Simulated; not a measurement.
# GaC+ (singlet): inputs that go wrong at distance C1–Ga2 = 5.537 Å

2 inputs are run for GaC+ (singlet) as typed; the log has to tell whether the result can be used and what must change.

The runs use an electronic-structure code, Gaussian basis; the settings change from run to run.

35 further runs of the same task are left out: 9 for a known fault of the program, 19 that didn't finish, 7 set aside as unsound or not needed. Runs told in other sessions of the task aren't counted.

## Step 1: What is computed

The geometry derives from a PBE0/def2-TZVP stationary point (not a proven minimum). One bond is set to the value named and the two fragments are kept rigid. No spin-orbit coupling is included. The filled d shell of Ga may be among the frozen orbitals whatever the setting's name suggests.

2 atoms, charge 1, spin multiplicity 1.

Atoms are counted from 1 here; the program's logs count them from 0.

No contacts short enough for the rule that draws bonds.

## Step 2: Attempt 1

Input file in.yaml:

```yaml
crystal:
  periodic: [false, false, false]
  atoms:
    - {symbol: C, position_ang: [0.000000, 0.000000, 0.000000]}
    - {symbol: Ga, position_ang: [0.000000, 0.000000, 2.930180]}
basis:
  gaussian: {orbitals: def2-SVP}
total_charge: 1
magnetization: {spin_polarized: true, initial_magnetization: 0}
correlation: {method: bccd, electrons: outside_noble_gas, diis_vectors: 1}
scf: {lower_state_search: off}
```

Started as:

```sh
$ dft run in.yaml --threads 1 --pin off --events-out ev --progress --plain --max-ram 2393MiB
```

What it wrote (excerpt; [...] marks lines left out):

```text
Functional definition: HF
  name "HF"
  cite "Fock, Z. Phys. 61, 126 (1930) doi:10.1007/BF01340294"
  parent pbe
[...]
463 factors; integrals over basis functions are off by at most 5.3e-4 eV
[...]
mean field -53343.68436149 eV, -1960.3442426367 hartree, gradient 5.0e-7 eV, S^2 0.000000; 0 other end points of the search recorded, 0 dependent functions left out
15 core orbitals not correlated: weight in the atoms' cores, before any rotation towards them, 1.000 or more for the frozen orbitals, at most 0.000 for the correlated occupied ones
reference -53343.68436149 eV, -1960.3442426367 hartree; 3, 3 occupied and 28, 28 virtual orbitals, 463 factors
second order -2.53410207 eV of doubles, -0.00000000 eV of singles
cycle   1  -3.20168028 eV  change   -6.7e-1 eV  update   8.3e-2
[...]
cycle  63  -3.70941034 eV  change   -5.8e-7 eV  update   1.2e-6
Total energy: -53347.39377182 eV, -1960.4805609523 hartree
Checks for a lower state left out: stability, starts, cluster_reference, orbital_swaps, neighbouring_geometries, increment
```

Wall time 1.2 s (1 thread of Arm Neoverse V2, shared host).

Diagnosis: The run converged, which proves nothing about the input. The coordinates are scaled by the bohr-ångström factor. The shortest distance is 2.93 Å, against 5.54 Å in the geometry of step 1. Its energy belongs to another geometry. Fix: restore the coordinates in ångström.

## Step 3: Attempt 2

Input file in.yaml:

```yaml
crystal:
  periodic: [false, false, false]
  atoms:
    - {symbol: C, position_ang: [0.000000, 0.000000, 0.000000]}
    - {symbol: Ga, position_ang: [0.000000, 0.000000, 5.537000]}
basis:
  gaussian: {orbitals: pcseg-2}
total_charge: 1
hamiltonian: {xc: pbe0}
correlation: {active_space: {window: {electrons: 2, orbitals: 2}}}
scf: {lower_state_search: off}
```

The command is unchanged.

What it wrote:

```text
Error: invalid value for `correlation.active_space`: it starts from restricted Hartree–Fock orbitals; set hamiltonian.xc: hf without magnetization.spin_polarized
```

It took 0.03 s on 1 thread of Arm Neoverse V2, shared host.

**Diagnosis.** The run was refused. An active space is asked on a functional's orbitals. Cure: start from Hartree-Fock.

## Step 4: Summary

```csv
attempt,level,ended,cause,time
1,BCCD on UHF/def2-SVP,converged,the coordinates are scaled by the bohr-ångström factor,1.2 s
2,"CASSCF(2,2)/pcseg-2",refused,an active space is asked on a functional's orbitals,0.03 s
```

1 converged, 1 refused. The input that converges on a wrong geometry or spin is the dangerous one: no error points at it, so geometry and ⟨S²⟩ have to be checked.
